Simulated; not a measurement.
# Zr2O: a frozen normal mode, part 2 of 2

The task, for Zr2O: trace the energy along mode 13.

DFT PBEsol, scalar-relativistic, plane waves, PAW.

### 14 Changing settings: starting moments, xc_grid 2, spin_polarized true

The input, input.yaml:

```yaml
crystal:
  lattice:
    - [4.8002881848, 0.0, 0.0]
    - [0.0, 4.8002881848, 0.0]
    - [0.0, 0.0, 4.8002881848]
  atoms:
    - { symbol: Zr, position: [0.2492089721, 0.2492089721, 0.7507365202], spin: 0.2 }
    - { symbol: Zr, position: [0.7507365202, 0.2492089721, 0.2492089721], spin: 0.2 }
    - { symbol: Zr, position: [0.2492089721, 0.7507365202, 0.2492089721], spin: 0.2 }
    - { symbol: Zr, position: [0.7476814239, 0.7476814239, 0.7476814239], spin: 0.2 }
    - { symbol: O, position: [0.0090205564, 0.0090205564, 0.0090205564], spin: 0.2 }
    - { symbol: O, position: [0.5090205564, 0.5090205564, 0.5090205564], spin: 0.2 }
basis:
  ecutwfc: 420
  xc_grid: 2
kpoints:
  mp_grid: { grid: [10, 10, 10] }
hamiltonian:
  xc: pbesol
scf:
  occupations: { method: gaussian, width: 0.15 }
output:
  forces: true
  eigenvalues: true
  stress: true
magnetization:
  spin_polarized: true
```

On the command line:

```
$ dft run input.yaml --threads 2 --pin off --max-ram 5120MiB --backend cpu --events-out ev --progress --plain --runs-dir out
```

Log, cut to the lines that bear on the results:

```text
Warning: RAYON_NUM_THREADS=2 ignored (pool sized by the plan → 2); use --threads N
[...]
Pseudopotentials: kind: paw
Pseudopotential: Zr, paw, valence charge 12, recommended cutoff 420 eV (normal), Zr.paw
Pseudopotential: O, paw, valence charge 6, recommended cutoff 420 eV (normal), O.paw
Functional definition: PBEsol
[...]
Crystal: 6 atoms, lattice volume = 110.612 Å³
Basis set: ecut = 420 eV, 2109 PW (Γ), exchange–correlation on 72×72×72 points (8 copies of the dense FFT grid, shifted against one another)
Bands: 37, of which v1, the nominal top of the filled ones, is band 30 counted from 1 (29 counted from 0)
Symmetry: 6 space group operations
Space group: R3m (ITA 160), of the structure as read, at distance tolerance 4.8e-5 Å
Magnetic group: BNS 160.65 (UNI 1295), of the structure as read, at distance tolerance 4.8e-5 Å
k-points: 116 of 1000 (time reversal used)
[...]
Starting moments: Σ|m| = 1.2 μB on 6 of 6 sites
[...]
WARN: the starting moments were not kept: the SCF closed with an absolute magnetisation of 4.0e-5 μB, where they sum to 1.2 μB in size (6 sites). That is at most 0.1 of that sum. Measured as dr2_m measures the in/out step, that magnetisation stands 5.0e-11 eV from none, at or under the [...]
Spin contamination: 0.0000 ħ² per cell (⟨S²⟩ above its minimum at these occupations)
Per-site moments (μB) at R_I (Å): [(2.4590972614905977e-6, 0.8449601203874965), (2.4590972613647684e-6, 0.8449601203874965), (2.4590972615791313e-6, 0.8449601203874965), (2.32139746074747e-6, 0.8185271818050598), (6.357209093836739e-7, 0.8449601203874965), (5.9212822942821e-7, 0.8185271818050598)]
Free energy (F): -17640.923691 eV
[...]
E sigma→0 (E₀):  -17640.871361 eV
Entropy (-TS):   -0.104659 eV (-17.443 meV/atom)
Fermi energy:    12.942447 eV
[...]
--- Forces (eV/Å), atoms counted from 1 ---
  atom   1  Zr     0.19529665     0.19529665    -0.17904598
  atom   2  Zr    -0.17904598     0.19529665     0.19529665
  atom   3  Zr     0.19529665    -0.17904598     0.19529665
  atom   4  Zr     0.60851893     0.60851893     0.60851893
  atom   5  O     -0.29764888    -0.29764888    -0.29764888
  atom   6  O     -0.52242647    -0.52242647    -0.52242647
[...]
--- Stress (GPa, compression-positive) ---
        0.414878       0.250956       0.250956
        0.250956       0.414878       0.250956
        0.250956       0.250956       0.414878
  P = ⅓ Tr σ = 0.4149 GPa (4.149 kbar)
--- Band table (eV; the first three rows and the last of 232) ---
[...]
```

It took 45 s on 2 threads of Intel Xeon Platinum 8488C (Sapphire Rapids), shared host; peak memory 0.92 GiB.

```tsv
run	ending	energy change	pressure (GPa)	gap (eV)	force (eV/Å)	cycles	time
step 13	converged	0	0.4	0.00	1.05	7	14 s
variant	converged	0.0 meV/atom	0.4	0.00	1.05	12	45 s
```

With the changed spin polarisation the energy stays within 0.5 meV/atom: no moment survives, so both runs end on the same non-magnetic state.

### 15 x = 0.045 Å

The input, input.yaml:

```yaml
crystal:
  lattice:
    - [4.8002881848, 0.0, 0.0]
    - [0.0, 4.8002881848, 0.0]
    - [0.0, 0.0, 4.8002881848]
  atoms:
    - { symbol: Zr, position: [0.2495253832, 0.2495253832, 0.7504419121] }
    - { symbol: Zr, position: [0.7504419121, 0.2495253832, 0.2495253832] }
    - { symbol: Zr, position: [0.2495253832, 0.7504419121, 0.2495253832] }
    - { symbol: Zr, position: [0.7486088544, 0.7486088544, 0.7486088544] }
    - { symbol: O, position: [0.0054123338, 0.0054123338, 0.0054123338] }
    - { symbol: O, position: [0.5054123338, 0.5054123338, 0.5054123338] }
basis:
  ecutwfc: 420
kpoints:
  mp_grid: { grid: [10, 10, 10] }
hamiltonian:
  xc: pbesol
scf:
  occupations: { method: gaussian, width: 0.15 }
output:
  forces: true
  stress: true
  eigenvalues: true
```

On the command line:

```
$ dft run input.yaml --threads 2 --pin off --max-ram 5120MiB --backend cpu --events-out ev --progress --plain --runs-dir out
```

Log, cut to the lines that bear on the results:

```text
Warning: RAYON_NUM_THREADS=2 ignored (pool sized by the plan → 2); use --threads N
[...]
[... 4 set-up lines as earlier in the session ...]
[...]
Crystal: 6 atoms, lattice volume = 110.612 Å³
Basis set: ecut = 420 eV, 2109 PW (Γ), exchange–correlation on 72×72×72 points (8 copies of the dense FFT grid, shifted against one another)
Bands: 36, of which v1, the nominal top of the filled ones, is band 30 counted from 1 (29 counted from 0)
[... 2 set-up lines as earlier in the session ...]
k-points: 116 of 1000 (time reversal used)
[...]
SCF iter   1: F=—  HF=-17640.967267 eV  |F-HF|=—  |Δ(HF+E_count)|=         —  Δρ=4.75e-3  dr2=1.50e-2  ethr=1.77e-3  ⟨swp⟩=4.2  Hψ=15889  notcnv=0
[...]
SCF iter   6: F=-17640.965595 eV  HF=-17640.965595 eV  |F-HF|=4.96e-8  |Δ(HF+E_count)|=   1.78e-7  Δρ=8.09e-6  dr2=9.69e-8  ethr=1.67e-10  ⟨swp⟩=5.7  Hψ=16168  notcnv=0
[...]
SCF converged after 6 iterations
Free energy (F): -17640.965595 eV
[...]
E sigma→0 (E₀):  -17640.912966 eV
Entropy (-TS):   -0.105256 eV (-17.543 meV/atom)
Fermi energy:    12.943131 eV
[...]
--- Forces (eV/Å), atoms counted from 1 ---
  atom   1  Zr     0.11671503     0.11671503    -0.10799552
  atom   2  Zr    -0.10799552     0.11671503     0.11671503
  atom   3  Zr     0.11671503    -0.10799552     0.11671503
  atom   4  Zr     0.34982184     0.34982184     0.34982184
  atom   5  O     -0.19771405    -0.19771405    -0.19771405
  atom   6  O     -0.27754533    -0.27754533    -0.27754533
[...]
--- Stress (GPa, compression-positive) ---
        0.150758       0.089249       0.089249
        0.089249       0.150758       0.089249
        0.089249       0.089249       0.150758
  P = ⅓ Tr σ = 0.1508 GPa (1.508 kbar)
--- Band table (eV; the first three rows and the last of 116) ---
[...]
```

Wall time 13 s (2 threads of Intel Xeon Platinum 8488C (Sapphire Rapids), shared host); peak memory 0.66 GiB.

### 16 Changing settings: ecutwfc 600 eV, scf.algorithm density_mixing, chi_scale 0.0

Edit input.yaml of step 15 so:

```diff
@@ -13,3 +13,3 @@
 basis:
-  ecutwfc: 420
+  ecutwfc: "600 eV"
 kpoints:
@@ -20,5 +20,7 @@
   occupations: { method: gaussian, width: 0.15 }
+  algorithm: density_mixing
+  initial_density: { chi_scale: 0.0 }
 output:
   forces: true
+  eigenvalues: true
   stress: true
-  eigenvalues: true
```

On the command line:

```
$ dft run input.yaml --threads 2 --pin off --max-ram 5120MiB --backend cpu --events-out ev --progress --plain --runs-dir out
```

Log, cut to the lines that bear on the results:

```text
Warning: RAYON_NUM_THREADS=2 ignored (pool sized by the plan → 2); use --threads N
[...]
[... 4 set-up lines as earlier in the session ...]
[...]
Crystal: 6 atoms, lattice volume = 110.612 Å³
Basis set: ecut = 600 eV, 3743 PW (Γ), exchange–correlation on 80×80×80 points (8 copies of the dense FFT grid, shifted against one another)
Bands: 36, of which v1, the nominal top of the filled ones, is band 30 counted from 1 (29 counted from 0)
[... 2 set-up lines as earlier in the session ...]
k-points: 116 of 1000 (time reversal used)
[...]
SCF iter   1: F=—  HF=-17644.718425 eV  |F-HF|=—  |Δ(HF+E_count)|=         —  Δρ=1.07e-1  dr2=1.37e1  ethr=3.10e-3  ⟨swp⟩=4.1  Hψ=15420  notcnv=0
[...]
SCF iter   9: F=-17640.979398 eV  HF=-17640.979398 eV  |F-HF|=3.43e-9  |Δ(HF+E_count)|=   2.74e-8  Δρ=2.95e-6  dr2=1.06e-8  ethr=1.67e-10  ⟨swp⟩=5.5  Hψ=14856  notcnv=0
[...]
SCF converged after 9 iterations
Free energy (F): -17640.979398 eV
[...]
E sigma→0 (E₀):  -17640.926769 eV
Entropy (-TS):   -0.105258 eV (-17.543 meV/atom)
Fermi energy:    12.943108 eV
[...]
--- Forces (eV/Å), atoms counted from 1 ---
  atom   1  Zr     0.11637365     0.11637365    -0.10755371
  atom   2  Zr    -0.10755371     0.11637365     0.11637365
  atom   3  Zr     0.11637365    -0.10755371     0.11637365
  atom   4  Zr     0.34870846     0.34870846     0.34870846
  atom   5  O     -0.19695189    -0.19695189    -0.19695189
  atom   6  O     -0.27694309    -0.27694309    -0.27694309
[...]
--- Stress (GPa, compression-positive) ---
        0.136798       0.089499       0.089499
        0.089499       0.136798       0.089499
        0.089499       0.089499       0.136798
  P = ⅓ Tr σ = 0.1368 GPa (1.368 kbar)
--- Band table (eV; the first three rows and the last of 116) ---
[...]
```

It took 24 s on 2 threads of Intel Xeon Platinum 8488C (Sapphire Rapids), shared host; peak memory 0.83 GiB.

```tsv
run	ending	energy change	pressure (GPa)	gap (eV)	force (eV/Å)	cycles	time
step 15	converged	0	0.2	0.00	0.61	6	13 s
variant	converged	-2.3 meV/atom	0.1	0.00	0.60	9	24 s
```

Changing the cutoff, solver and start moves the energy by -2.3 meV/atom. More plane waves (600 against 420 eV) lower the energy, so the reference carries at least that much basis error. Cost: 9 SCF cycles against 6, 24 s against 13 s.

### 17 x = 0.015 Å

The input, input.yaml:

```yaml
crystal:
  lattice:
    - [4.8002881848, 0.0, 0.0]
    - [0.0, 4.8002881848, 0.0]
    - [0.0, 0.0, 4.8002881848]
  atoms:
    - { symbol: Zr, position: [0.2498417944, 0.2498417944, 0.750147304] }
    - { symbol: Zr, position: [0.750147304, 0.2498417944, 0.2498417944] }
    - { symbol: Zr, position: [0.2498417944, 0.750147304, 0.2498417944] }
    - { symbol: Zr, position: [0.7495362848, 0.7495362848, 0.7495362848] }
    - { symbol: O, position: [0.0018041113, 0.0018041113, 0.0018041113] }
    - { symbol: O, position: [0.5018041113, 0.5018041113, 0.5018041113] }
basis:
  ecutwfc: 420
kpoints:
  mp_grid: { grid: [10, 10, 10] }
hamiltonian:
  xc: pbesol
scf:
  occupations: { method: gaussian, width: 0.15 }
output:
  forces: true
  stress: true
  eigenvalues: true
```

On the command line:

```
$ dft run input.yaml --threads 2 --pin off --max-ram 5120MiB --backend cpu --events-out ev --progress --plain --runs-dir out
```

Log, cut to the lines that bear on the results:

```text
Warning: RAYON_NUM_THREADS=2 ignored (pool sized by the plan → 2); use --threads N
[...]
[... 4 set-up lines as earlier in the session ...]
[...]
Crystal: 6 atoms, lattice volume = 110.612 Å³
Basis set: ecut = 420 eV, 2109 PW (Γ), exchange–correlation on 72×72×72 points (8 copies of the dense FFT grid, shifted against one another)
Bands: 36, of which v1, the nominal top of the filled ones, is band 30 counted from 1 (29 counted from 0)
[... 2 set-up lines as earlier in the session ...]
k-points: 116 of 1000 (time reversal used)
[...]
SCF iter   1: F=—  HF=-17640.987415 eV  |F-HF|=—  |Δ(HF+E_count)|=         —  Δρ=4.61e-3  dr2=1.41e-2  ethr=1.77e-3  ⟨swp⟩=4.2  Hψ=15796  notcnv=0
[...]
SCF iter   6: F=-17640.986008 eV  HF=-17640.986009 eV  |F-HF|=3.17e-9  |Δ(HF+E_count)|=   1.54e-7  Δρ=6.49e-6  dr2=4.02e-8  ethr=1.67e-10  ⟨swp⟩=5.7  Hψ=15501  notcnv=0
[...]
SCF converged after 6 iterations
Free energy (F): -17640.986008 eV
[...]
E sigma→0 (E₀):  -17640.933249 eV
Entropy (-TS):   -0.105518 eV (-17.586 meV/atom)
Fermi energy:    12.943440 eV
[...]
--- Forces (eV/Å), atoms counted from 1 ---
  atom   1  Zr     0.03883160     0.03883160    -0.03609748
  atom   2  Zr    -0.03609748     0.03883160     0.03883160
  atom   3  Zr     0.03883160    -0.03609748     0.03883160
  atom   4  Zr     0.11406690     0.11406690     0.11406690
  atom   5  O     -0.07340993    -0.07340993    -0.07340993
  atom   6  O     -0.08222509    -0.08222509    -0.08222509
[...]
--- Stress (GPa, compression-positive) ---
        0.020156       0.009858       0.009858
        0.009858       0.020156       0.009858
        0.009858       0.009858       0.020156
  P = ⅓ Tr σ = 0.0202 GPa (0.202 kbar)
--- Band table (eV; the first three rows and the last of 116) ---
[...]
```

It took 14 s on 2 threads of Intel Xeon Platinum 8488C (Sapphire Rapids), shared host; peak memory 0.66 GiB.

### 18 Changing settings: mp_grid.grid [7, 7, 7], mp_grid.shift [0.5, 0.5, 0.5], scf.algorithm direct_min

Edit input.yaml of step 17 so:

```diff
@@ -15,3 +15,3 @@
 kpoints:
-  mp_grid: { grid: [10, 10, 10] }
+  mp_grid: { grid: [7, 7, 7], shift: [0.5, 0.5, 0.5] }
 hamiltonian:
@@ -20,5 +20,6 @@
   occupations: { method: gaussian, width: 0.15 }
+  algorithm: direct_min
 output:
   forces: true
+  eigenvalues: true
   stress: true
-  eigenvalues: true
```

On the command line:

```
$ dft run input.yaml --threads 2 --pin off --max-ram 5120MiB --backend cpu --events-out ev --progress --plain --runs-dir out
```

Log, cut to the lines that bear on the results:

```text
Warning: RAYON_NUM_THREADS=2 ignored (pool sized by the plan → 2); use --threads N
[...]
[... 4 set-up lines as earlier in the session ...]
[...]
Crystal: 6 atoms, lattice volume = 110.612 Å³
Basis set: ecut = 420 eV, 2109 PW (Γ), exchange–correlation on 72×72×72 points (8 copies of the dense FFT grid, shifted against one another)
Bands: 36, of which v1, the nominal top of the filled ones, is band 30 counted from 1 (29 counted from 0)
[... 2 set-up lines as earlier in the session ...]
k-points: 44 of 343 (time reversal used)
[...]
SCF converged after 5 iterations
Stability not checked: this state was not tested for a lower state beside it, because a direct minimisation reached the state, and no test of it is asked (direct_minimisation; see scf.lower_state_search)
Free energy (F): -17640.982289 eV
[...]
E sigma→0 (E₀):  -17640.926354 eV
Entropy (-TS):   -0.111870 eV (-18.645 meV/atom)
Fermi energy:    12.943193 eV
[...]
--- Forces (eV/Å), atoms counted from 1 ---
  atom   1  Zr     0.03849467     0.03849467    -0.03652552
  atom   2  Zr    -0.03652552     0.03849467     0.03849467
  atom   3  Zr     0.03849467    -0.03652552     0.03849467
  atom   4  Zr     0.11384974     0.11384974     0.11384974
  atom   5  O     -0.07275385    -0.07275385    -0.07275385
  atom   6  O     -0.08155829    -0.08155829    -0.08155829
[...]
--- Stress (GPa, compression-positive) ---
        0.033022       0.010077       0.010077
        0.010077       0.033022       0.010077
        0.010077       0.010077       0.033022
  P = ⅓ Tr σ = 0.0330 GPa (0.330 kbar)
--- Band table (eV; the first three rows and the last of 44) ---
[...]
```

Run time: 15 s. Hardware: 2 threads of Intel Xeon Platinum 8488C (Sapphire Rapids), shared host; peak memory 0.66 GiB.

```tsv
run	ending	energy change	pressure (GPa)	gap (eV)	force (eV/Å)	cycles	time
step 17	converged	0	0.0	0.00	0.20	6	14 s
variant	converged	+0.6 meV/atom	0.0	0.00	0.20	5	15 s
```

Changing the k-point mesh and solver moves the energy by +0.6 meV/atom. The energy is not variational in the mesh, so the sign tells nothing.

### 19 The scan collected

Collected from the runs (energy zero: the undisturbed cell):

```tsv
x (Å)	ΔE (meV/cell)	force along the mode (eV/Å)	pressure (GPa)
-0.120	173.0	3.077	1.1
-0.060	41.1	1.394	0.3
0.000	0.0	0.000	0.0
0.015	2.5	-0.337	0.0
0.030	10.1	-0.679	0.1
0.045	22.9	-1.030	0.2
0.075	64.8	-1.776	0.4
0.090	94.5	-2.181	0.6
0.105	130.4	-2.613	0.8
```

Not run, since symmetry makes them alike: 0.120 repeats -0.120, -0.090 repeats 0.090, 0.060 repeats -0.060, -0.030 repeats 0.030. Energy, pressure and gap are the same there.

### 20 Results

What follows sums up all 2 parts.

| quantity | value |
| --- | --- |
| harmonic wavenumber of the mode | 390 cm⁻¹ |
| the same from the force at an amplitude of 0.015 Å | 391 cm⁻¹ |
| step 8, run with ecutrho_ratio 1 (against step 7) | converged, 6 SCF cycles; not a sound result |
| step 11, run with hubbard.sites [{species: Zr, l: d, u_eff: 40.0}] (against step 10) | converged, 9 SCF cycles; not a sound result |
| step 14, run with starting moments, xc_grid 2, spin_polarized true (against step 13) | 0.0 meV/atom |
| step 16, run with ecutwfc 600 eV, scf.algorithm density_mixing, chi_scale 0.0 (against step 15) | -2.3 meV/atom |
| step 18, run with mp_grid.grid [7, 7, 7], mp_grid.shift [0.5, 0.5, 0.5], scf.algorithm direct_min (against step 17) | +0.6 meV/atom |

The force at the smallest amplitude gives 391 cm⁻¹ against 390 cm⁻¹ from the phonon run, so the curve is close to a parabola there. The undisturbed cell stays the lowest of the sampled points.
